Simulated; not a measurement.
# Al2Te5: a relaxation, part 3 of 3

Aim: relax the cell and atoms of Al2Te5.

DFT PBEsol, scalar-relativistic, plane waves, PAW.

### Step 4. Second relaxation

Input file input.yaml:

```yaml
crystal:
  lattice:
    - [6.7822738503, -2.0749432582, 0.0767888103]
    - [6.7822738503, 2.0749432582, 0.0767888103]
    - [-5.9076107182, 0.0, 7.7053921467]
  atoms:
    - { symbol: Al, position: [0.3736655625, 0.3736655625, 0.6007662248] }
    - { symbol: Al, position: [0.6263344375, 0.6263344375, 0.3992337752] }
    - { symbol: Te, position: [0.5949065587, 0.5949065587, 0.8825548971] }
    - { symbol: Te, position: [0.4050934413, 0.4050934413, 0.1174451029] }
    - { symbol: Te, position: [0.0, 0.0, 0.0] }
    - { symbol: Te, position: [0.1808911135, 0.1808911135, 0.6098986165] }
    - { symbol: Te, position: [0.8191088865, 0.8191088865, 0.3901013835] }
basis:
  ecutwfc: 420
kpoints:
  mp_grid: { grid: [8, 8, 4] }
hamiltonian:
  xc: pbesol
scf:
  occupations: { method: gaussian, width: 0.02 }
output:
  forces: true
  stress: true
  eigenvalues: true
  write_density: true
  write_potential: true
  elf: true
  volumetric_format: npy
relax:
  adjacent_minimum: "off"
  f_tol: 0.005
  max_steps: 80
  cell: { stress_tol: 0.05 }
```

Command:

```sh
dft run input.yaml --threads 2 --pin off --max-ram 5120MiB --backend cpu --events-out ev --progress --plain --runs-dir out
```

Output:

```text
Warning: RAYON_NUM_THREADS=2 ignored (pool sized by the plan → 2); use --threads N
basis.fft_grid_basis auto: the FFT boxes are laid along the combinations [[1, -1, 0], [0, 1, 0], [1, 0, 1]] of the cell's own vectors, 4.150, 7.093 and 8.101 Å long. The dense box has 30×48×60 points. Along the cell's own vectors, as sized, it would have 48×48×72, 1.92 times as many. Of the 4 symmetry operations that the crystal satisfies within crystal.symmetry.tolerance (time reversal apart; of a slab, those that keep its plane) the dense box along the cell's own vectors carries 4, and the one as laid loses 2 of those. basis.fft_grid_basis: typed keeps the cell's own vectors: state it where this run's energies or levels are differenced outside the engine with another run's, or held beside a run that keeps those vectors. Those combinations have planes normal to reciprocal vector 3, as the cell's own vectors have. Each planar average written beside output.write_density, output.write_potential has a row for each plane of the box: 60. The volumetric files lie along those combinations, not along the cell's own vectors: a cube or XSF file states them, and fields.json those of NumPy files.
Engine: dft, aarch64-unknown-linux-gnu
Pseudopotentials: kind: paw
Pseudopotential: Al, paw, valence charge 3, recommended cutoff 420 eV (normal), Al.paw
Pseudopotential: Te, paw, valence charge 16, recommended cutoff 420 eV (normal), Te.paw
Functional definition: PBEsol
  exchange = pbesol_x
  correlation = pbesol_c
Crystal: 7 atoms, lattice volume = 218.756 Å³
Basis set: ecut = 420 eV, 4279 PW (Γ), FFT grids on a1−a2, a2, a1+a3, exchange–correlation on 60×96×120 points (8 copies of the dense FFT grid, shifted against one another)
Bands: 52, of which v1, the nominal top of the filled ones, is band 43 counted from 1 (42 counted from 0)
Symmetry: 4 space group operations
Space group: C2/m (ITA 12), of the structure as read, at distance tolerance 6.0e-5 Å
k-points: 78 of 256
Non-local potential: Al, projectors of the file, l = 0: 2, l = 1: 2, l = 2: 1
Non-local potential: Te, projectors of the file, l = 0: 2, l = 1: 2, l = 2: 2, l = 3: 2
PAW form: soft (Blöchl's): semilocal exchange-correlation on the pseudo side does not see the compensation charge
PAW frozen core: Al, regenerated for the run's functional, and the local potential with it (the file was generated under x = pbe(κ = 0.804, μ = 0.2195149727645171), c = pbe(β = 0.06672455060314922))
PAW frozen core: Te, regenerated for the run's functional, and the local potential with it (the file was generated under x = pbe(κ = 0.804, μ = 0.2195149727645171), c = pbe(β = 0.06672455060314922))
PAW one-centre angular grid: Al, 110 points (default); XC on 64 Gauss nodes
PAW one-centre angular grid: Te, 590 points (default); XC on 64 Gauss nodes
Initial density: superposition of atomic densities (neutral atoms: chi_scale 0, normalization atom), corrected by the library's trained network
Initial wavefunctions: pseudopotential atomic-orbital guess
Functional: x = pbesol(κ = 0.804, μ = 0.12345679012345678), c = pbesol(β = 0.046)
SCF iter   1: F=—  HF=-35558.649276 eV  |F-HF|=—  |Δ(HF+E_count)|=         —  Δρ=2.26e-3  dr2=1.28e-2  ethr=1.77e-3  ⟨swp⟩=8.1  Hψ=16942  notcnv=0  defer=3
preconditioner: auto → Resta (q_TF=auto, 2.335 Å⁻¹)  ε∞=4.4  [insulator: Δε(μ)=0.770 eV  Ē_g=8.183 eV  σ=0.020 eV  W_gap=1.00  n_scr=50 (ndim 8)  ℏωp=15.1 eV  f_vac=0.012  D(μ)=0.00/eV (n_scr^D=0)  ε∞_Penn≈4.4]
SCF iter   2: F=—  HF=-35558.644540 eV  |F-HF|=—  |Δ(HF+E_count)|=   4.74e-3  Δρ=1.31e-3  dr2=3.83e-3  ethr=1.49e-5  ⟨swp⟩=2.2  Hψ=6504  notcnv=0  defer=289
SCF iter   3: F=—  HF=-35558.644767 eV  |F-HF|=—  |Δ(HF+E_count)|=   2.27e-4  Δρ=3.28e-4  dr2=4.84e-4  ethr=4.45e-6  ⟨swp⟩=2.0  Hψ=7450  notcnv=0  defer=289
SCF iter   4: F=—  HF=-35558.644684 eV  |F-HF|=—  |Δ(HF+E_count)|=   8.25e-5  Δρ=1.30e-4  dr2=6.46e-5  ethr=5.63e-7  ⟨swp⟩=2.0  Hψ=6727  notcnv=0  defer=289
SCF iter   5: F=—  HF=-35558.644713 eV  |F-HF|=—  |Δ(HF+E_count)|=   2.85e-5  Δρ=2.54e-5  dr2=2.01e-6  ethr=7.51e-8  ⟨swp⟩=2.0  Hψ=4961  notcnv=0  defer=289
SCF iter   6: F=—  HF=-35558.644714 eV  |F-HF|=—  |Δ(HF+E_count)|=   1.51e-6  Δρ=9.33e-6  dr2=3.01e-7  ethr=2.34e-9  ⟨swp⟩=2.0  Hψ=7121  notcnv=0  defer=289
SCF iter   7: F=-35558.644715 eV  HF=-35558.644715 eV  |F-HF|=2.19e-9  |Δ(HF+E_count)|=   1.03e-7  Δρ=3.32e-6  dr2=4.92e-8  ethr=1.16e-10  ⟨swp⟩=16.4  Hψ=33505  notcnv=0
SCF 1 converged in 7 iterations: F = -35558.644715 eV  dr2 = 4.92e-8
relax step   1: F+E_penalty+E_count = -35558.64471457 eV  Δ(F+E_penalty+E_count) = +0.000e0 eV  max|allowed force component| = 1.169e-3 eV/Å  Δτ_max = 0.0000 Å  P = -0.009 GPa  Ω = 218.756 Å³  (7 SCF iters, dr2 threshold 1.00e-7 eV, accepted)
Initial density: handed on by an earlier stage of this run
Initial wavefunctions: pseudopotential atomic-orbital guess (no wavefunctions were taken with the density)
iter 1 solved again at ethr=4.95e-7 eV; its pass at ethr=3.10e-3 eV (dr2=4.26e-4 eV) is discarded
SCF iter   1: F=—  HF=-35558.644703 eV  |F-HF|=—  |Δ(HF+E_count)|=         —  Δρ=3.61e-6  dr2=4.97e-8  ethr=4.95e-7  ⟨swp⟩=3.6  Hψ=27591  notcnv=0
eigensolver tolerance schedule: the retry pair's looser diagonalisation over-reported the residual by 8557.70 of it (diagonalisation noise at an unbounded share of the residual, at the tolerance the schedule requests for it); recorded, not acted on — ethr = c·dr2/N_el stays at c = 1.0e-1
preconditioner: auto → Resta (q_TF=auto, 2.335 Å⁻¹)  ε∞=4.4  [insulator: Δε(μ)=0.776 eV  Ē_g=8.187 eV  σ=0.020 eV  W_gap=1.00  n_scr=50 (ndim 8)  ℏωp=15.1 eV  f_vac=0.010  D(μ)=0.00/eV (n_scr^D=0)  ε∞_Penn≈4.4]
SCF iter   2: F=—  HF=-35558.644715 eV  |F-HF|=—  |Δ(HF+E_count)|=   1.11e-5  Δρ=1.90e-6  dr2=1.29e-8  ethr=5.78e-11  ⟨swp⟩=3.4  Hψ=8707  notcnv=0
SCF iter   3: F=—  HF=-35558.644715 eV  |F-HF|=—  |Δ(HF+E_count)|=   1.00e-8  Δρ=9.28e-7  dr2=3.42e-9  ethr=1.50e-11  ⟨swp⟩=2.0  Hψ=4898  notcnv=0
SCF iter   4: F=—  HF=-35558.644715 eV  |F-HF|=—  |Δ(HF+E_count)|=   3.67e-9  Δρ=1.58e-7  dr2=9.51e-11  ethr=3.97e-12  ⟨swp⟩=2.0  Hψ=5460  notcnv=0
SCF iter   5: F=-35558.644715 eV  HF=-35558.644715 eV  |F-HF|=7.28e-12  |Δ(HF+E_count)|=  4.37e-11  Δρ=6.08e-8  dr2=9.02e-12  ethr=1.00e-12  ⟨swp⟩=7.4  Hψ=18000  notcnv=0
SCF 2 converged in 5 iterations: F = -35558.644715 eV  dr2 = 9.02e-12
relax step   2: F+E_penalty+E_count = -35558.64471459 eV  Δ(F+E_penalty+E_count) = -2.268e-8 eV  max|allowed force component| = 1.172e-3 eV/Å  Δτ_max = 0.0000 Å  P = -0.009 GPa  Ω = 218.756 Å³  stress off target by 1.55e-2 GPa  SCF on the basis re-selected at this cell (its energy is not comparable with the rows above)  (5 SCF iters)
basis re-selected at this cell: Δ(F+E_penalty+E_count) = -2.268e-8 eV, ΔP = +0.000 GPa vs the last step (what re-selecting the basis moved, of the pressure what is left beyond the Pulay correction that the steps carried, after the strain that the cell walked since its last selection, with what the two solves' SCF thresholds leave and, on support functions, any second-order correction that the steps lacked; it is no measure of the basis error at this ecutwfc). This SCF's stress stands 1.55e-2 GPa from its target on what of the cell is left free (relax.cell.stress_tol is 5.00e-2 GPa) and its largest allowed force component is 1.17e-3 eV/Å (relax.f_tol is 5.00e-3 eV/Å): within both
SCF converged after 5 iterations
Free energy (F): -35558.644715 eV
Harris-Foulkes:  -35558.644715 eV  (|F-HF|=7.28e-12)
Internal energy: -35558.644715 eV  (E = F + TS)
E sigma→0 (E₀):  -35558.644715 eV
Fermi energy:    7.648998 eV
--- Per-component energies (eV) ---
  E_band       = -1386.476515
  E_kinetic    = 948.717077
  E_local      = -7263.968620  (includes V_loc(G=0)·N_el)
  E_nonlocal   = -1518.214762
  E_hartree    = 4466.737884
  E_xc         = -694.810531
  E_vxc        = -578.024007  (∫ρ·V_xc dr)
  E_paw        = -23832.840906  (= ΣΔE_a)
  E_vpaw       = -1908.461131  (= ΣTr[D̂ρ^β])
  E_aug_tail   = -0.000920  (compensation charges beyond the density's cutoff)
  E_ewald      = -7666.176291
  E_core_change = 1.912354  (= ΣΔE_core)
  E_smearing   = -0.000000  (= −TS)
  E_closure    = 0.000000  (closes the sum)
  Σ components = -35558.644715   (vs F -35558.644715, Δ=0.00e0)
--- Forces (eV/Å), atoms counted from 1 ---
  atom   1  Al    -0.00023363    -0.00000000     0.00029332
  atom   2  Al     0.00023363     0.00000000    -0.00029332
  atom   3  Te    -0.00090445    -0.00000000     0.00066129
  atom   4  Te     0.00090445     0.00000000    -0.00066129
  atom   5  Te     0.00000000    -0.00000000     0.00000000
  atom   6  Te    -0.00064212     0.00000000    -0.00117175
  atom   7  Te     0.00064212    -0.00000000     0.00117175
  max |Σ_I F_I| component: 2.17e-19 eV/Å
--- Stress (GPa, compression-positive) ---
       -0.010712      -0.000000       0.006872
       -0.000000      -0.009897      -0.000000
        0.006873      -0.000000      -0.005742
  P = ⅓ Tr σ = -0.0088 GPa (-0.088 kbar)
--- Band table (eV; the first three rows and the last of 78) ---
  k-point 0: bands = ["-29.7525", "-29.7512", "-29.4922", "-29.4855", "-29.4048", "-29.2869", "-29.2864", "-29.2763", "-29.2755", "-29.2651", "-29.2647", "-29.2468", "-29.2459", "-29.2416", "-29.2412", "-29.1446", "-29.1429", "-29.1370", "-29.1345", "-29.1344", "-29.1325", "-29.1319", "-29.1308", "-29.1292", "-29.1285", "-5.6011", "-4.5974", "-3.8098", "-3.6816", "-1.9299", "1.8345", "1.9554", "3.1350", "3.9555", "4.5402", "4.8453", "5.1754", "5.6923", "5.7813", "5.8667", "6.2994", "6.4261", "6.6245", "8.8274", "9.1592", "9.2811", "9.3589", "10.1775", "10.3808", "11.5259", "11.9626", "12.0232"]
  k-point 1: bands = ["-29.7525", "-29.7512", "-29.4922", "-29.4855", "-29.4048", "-29.2869", "-29.2864", "-29.2763", "-29.2755", "-29.2651", "-29.2647", "-29.2468", "-29.2459", "-29.2416", "-29.2412", "-29.1446", "-29.1429", "-29.1370", "-29.1345", "-29.1343", "-29.1325", "-29.1319", "-29.1308", "-29.1292", "-29.1285", "-5.5364", "-4.7469", "-3.7740", "-3.6410", "-1.9440", "1.9476", "2.0937", "3.2479", "4.1567", "4.4448", "4.5418", "4.9744", "5.2210", "5.6677", "5.6692", "6.4606", "6.5823", "6.9466", "8.7050", "8.8966", "9.2621", "9.7016", "10.3727", "10.7172", "11.2109", "12.0022", "12.0104"]
  k-point 2: bands = ["-29.7525", "-29.7512", "-29.4922", "-29.4855", "-29.4048", "-29.2869", "-29.2864", "-29.2763", "-29.2755", "-29.2651", "-29.2647", "-29.2468", "-29.2459", "-29.2416", "-29.2412", "-29.1446", "-29.1429", "-29.1370", "-29.1345", "-29.1343", "-29.1325", "-29.1319", "-29.1308", "-29.1292", "-29.1285", "-5.4471", "-4.9072", "-3.7398", "-3.6136", "-1.9572", "2.0227", "2.3345", "3.4590", "3.9916", "4.3819", "4.4859", "4.6834", "5.0749", "5.2771", "5.5849", "6.5951", "6.7913", "7.2610", "8.5888", "8.6025", "9.1613", "9.9729", "10.3348", "10.9779", "11.3165", "11.9329", "11.9730"]
  k-point 77: bands = ["-29.7525", "-29.7512", "-29.4922", "-29.4855", "-29.4048", "-29.2874", "-29.2860", "-29.2766", "-29.2751", "-29.2652", "-29.2647", "-29.2471", "-29.2456", "-29.2420", "-29.2409", "-29.1446", "-29.1428", "-29.1371", "-29.1350", "-29.1339", "-29.1323", "-29.1320", "-29.1309", "-29.1304", "-29.1271", "-5.4165", "-4.5422", "-4.3259", "-3.6345", "-1.7418", "1.4203", "2.2575", "3.9241", "4.3485", "4.4178", "4.6723", "5.2229", "5.4174", "5.7810", "6.0333", "6.2030", "6.7289", "6.8075", "8.0370", "8.6463", "8.8179", "9.5471", "9.6237", "10.9894", "11.2676", "11.4579", "11.4804"]
--- Relaxed structure (1 steps of the walk, 1 accepted, 1 SCFs on fresh bases) ---
  F+E_penalty+E_count = -35558.64471459 eV   max|allowed force component| = 1.172e-3 eV/Å   (the final SCF, on the basis selected at the relaxed cell)
  cell:  # Å, volume = 218.7559 Å³
    - [6.7822738503, -2.0749432582, 0.0767888103]
    - [6.7822738503, 2.0749432582, 0.0767888103]
    - [-5.9076107182, 0.0, 7.7053921467]
  atoms:
    - { symbol: Al, position: [0.37366556250000005, 0.37366556250000005, 0.6007662248] }
    - { symbol: Al, position: [0.6263344375000001, 0.6263344375000001, 0.3992337752] }
    - { symbol: Te, position: [0.5949065587, 0.5949065587, 0.8825548971] }
    - { symbol: Te, position: [0.4050934413, 0.4050934413, 0.1174451029] }
    - { symbol: Te, position: [0.0, 0.0, 0.0] }
    - { symbol: Te, position: [0.18089111349999998, 0.18089111349999998, 0.6098986164999999] }
    - { symbol: Te, position: [0.8191088865, 0.8191088865, 0.3901013835] }
```

Run time: 64 s. Hardware: 2 threads of Arm Neoverse V1, shared host; peak memory 0.89 GiB.

The steps of the relaxation:

```
step  E - E(step 1) (eV/cell)  largest force component (eV/Å)  pressure (GPa)  volume (Å³)
   1                   0.0000                          0.0012           -0.01       218.76
   2                   0.0000                          0.0012           -0.01       218.76
```

Step 1 is the start. Step 2 repeats the geometry before it on a plane-wave basis chosen anew for that cell, so its energy need not be comparable with the rows above.

Lengths and angles in the start's conventional setting:

|  | before | after | change |
| --- | --- | --- | --- |
| a (Å) | 13.565 | 13.565 | 0.0 % |
| b (Å) | 4.150 | 4.150 | 0.0 % |
| c (Å) | 9.709 | 9.709 | 0.0 % |
| volume (Å³/atom) | 31.25 | 31.25 | 0.0 % |
| shortest distance (Å) | 2.579 | 2.579 | 0.0 % |
| space group (0.01 Å) | C2/m | C2/m | same |

Forces and stress were held to the start's 4 operations: a distortion of lower symmetry was not tested.

Axes a, b and c in the maps are those of this run's conventional cell (a, b, c = 13.565, 4.150, 9.709 Å).

Density in a lattice plane of the grid's cell (edges 13.57 and 9.71 Å, at 0.000 of the third edge), which holds Al and Te.

Ten even steps from ' ' (0.01 e/Å³) to '@' (17.50 e/Å³):
```
..                          --++              ::
                          ::%%::                
                                                
                                                
        ==**                                    
      ::**..                                    
                                                
                                      ..**::    
                                      **==      
                                                
                                                
                  ::%%::                        
..::              ++--                          
@@::                                          ::
```
Columns run along the first of these edges and rows up along the second, over one cell in 24 and 14 even steps from the bottom left corner. Atoms in the plane (fractional): Al at (0.37, 0.60), Al at (0.63, 0.40), Te at (0.59, 0.88), Te at (0.41, 0.12), Te at (0.00, 0.00), Te at (0.18, 0.61), Te at (0.82, 0.39).

ELF in the same plane.

Values, 8 rows by 12 columns:
```
0.46 0.10 0.03 0.06 0.08 0.04 0.51 0.01 0.62 0.04 0.36 0.71
0.04 0.03 0.68 0.65 0.53 0.53 0.72 0.62 0.10 0.02 0.12 0.15
0.05 0.68 0.03 0.47 0.54 0.08 0.37 0.03 0.11 0.08 0.10 0.32
0.07 0.55 0.44 0.45 0.24 0.24 0.01 0.24 0.24 0.45 0.44 0.55
0.05 0.32 0.10 0.08 0.11 0.03 0.37 0.08 0.54 0.47 0.03 0.68
0.04 0.15 0.12 0.02 0.10 0.62 0.72 0.53 0.53 0.65 0.68 0.03
0.46 0.71 0.36 0.04 0.62 0.01 0.51 0.04 0.08 0.06 0.03 0.10
0.36 0.47 0.05 0.36 0.58 0.58 0.08 0.58 0.58 0.36 0.05 0.47
```
Columns run along the first of these edges and rows up along the second, over one cell in 12 and 8 even steps from the bottom left corner. Atoms in the plane (fractional): Al at (0.37, 0.60), Al at (0.63, 0.40), Te at (0.59, 0.88), Te at (0.41, 0.12), Te at (0.00, 0.00), Te at (0.18, 0.61), Te at (0.82, 0.39).

Both are smooth fields of the valence electrons: close to the nuclei they are not physical.

Maxima of ELF outside the ion cores: 0.90 on the Al–Te line, 0.9 Å from Al; 0.86 beside Te, off the lines to its neighbours, 1.4 Å from Te.

### Step 5. Variant: mp_grid.shift [0.5, 0.5, 0.5]

Changes to input.yaml since step 4:

```diff
@@ -16,3 +16,3 @@
 kpoints:
-  mp_grid: { grid: [8, 8, 4] }
+  mp_grid: { grid: [8, 8, 4], shift: [0.5, 0.5, 0.5] }
 hamiltonian:
@@ -23,12 +23,3 @@
   forces: true
+  eigenvalues: true
   stress: true
-  eigenvalues: true
-  write_density: true
-  write_potential: true
-  elf: true
-  volumetric_format: npy
-relax:
-  adjacent_minimum: "off"
-  f_tol: 0.005
-  max_steps: 80
-  cell: { stress_tol: 0.05 }
```

Command:

```sh
dft run input.yaml --threads 2 --pin off --max-ram 5120MiB --backend cpu --events-out ev --progress --plain --runs-dir out
```

Output (excerpt; [...] marks lines left out):

```text
Warning: RAYON_NUM_THREADS=2 ignored (pool sized by the plan → 2); use --threads N
[...]
[... 4 set-up lines as earlier in the session ...]
[...]
Crystal: 7 atoms, lattice volume = 218.756 Å³
[...]
  atom   4  Te     0.00087529     0.00000000    -0.00073558
  atom   5  Te     0.00000000    -0.00000000     0.00000000
  atom   6  Te    -0.00056311     0.00000000    -0.00117140
  atom   7  Te     0.00056311    -0.00000000     0.00117140
[...]
--- Stress (GPa, compression-positive) ---
       -0.010271      -0.000000       0.006872
       -0.000000      -0.010244      -0.000000
        0.006873      -0.000000      -0.005565
  P = ⅓ Tr σ = -0.0087 GPa (-0.087 kbar)
--- Band table (eV; the first three rows and the last of 72) ---
[...]
```

It took 24 s on 2 threads of Arm Neoverse V1, shared host; peak memory 0.83 GiB.

```tsv
run	ending	energy change	pressure (GPa)	gap (eV)	force (eV/Å)	cycles	time
step 4	converged	0	0.0	0.78	0.00	-	64 s
variant	converged	0.0 meV/atom	0.0	0.83	0.00	7	24 s
```

Changing the k-point mesh moves the energy by 0.0 meV/atom, and the gap on the mesh goes from 0.78 to 0.83 eV. Sampling errors of the energy have no fixed sign. A gap read on a mesh depends on which points the mesh holds, and a coarse mesh shifts the density too.

### Step 6. Outcome

This closing draws on all 3 parts. Changes of volume or cell count from the first structure of part 1.

| quantity | value |
| --- | --- |
| relaxed cell (conventional) | a = 13.565 Å, b = 4.150 Å, c = 9.709 Å, α = 90.00°, β = 126.83°, γ = 90.00° |
| space group (0.01 Å) | C2/m (No. 12) |
| volume | 31.25 Å³/atom |
| formation energy (elements from runs with the same settings, not shown) | -0.28 eV/atom |
| gap on the mesh | 0.78 eV |
| step 5, run with mp_grid.shift [0.5, 0.5, 0.5] (against step 4) | 0.0 meV/atom; the gap on the mesh goes from 0.78 to 0.83 eV |

Relaxation lowered the volume by 9.0 %. These runs have no spin-orbit coupling; with Te it would split and shift bands.

These are semilocal Kohn-Sham gaps, which aren't the measured quantity. Such gaps usually fall short of the measured ones; spin-orbit coupling, left out here, narrows gaps with Te, so the two errors partly cancel.
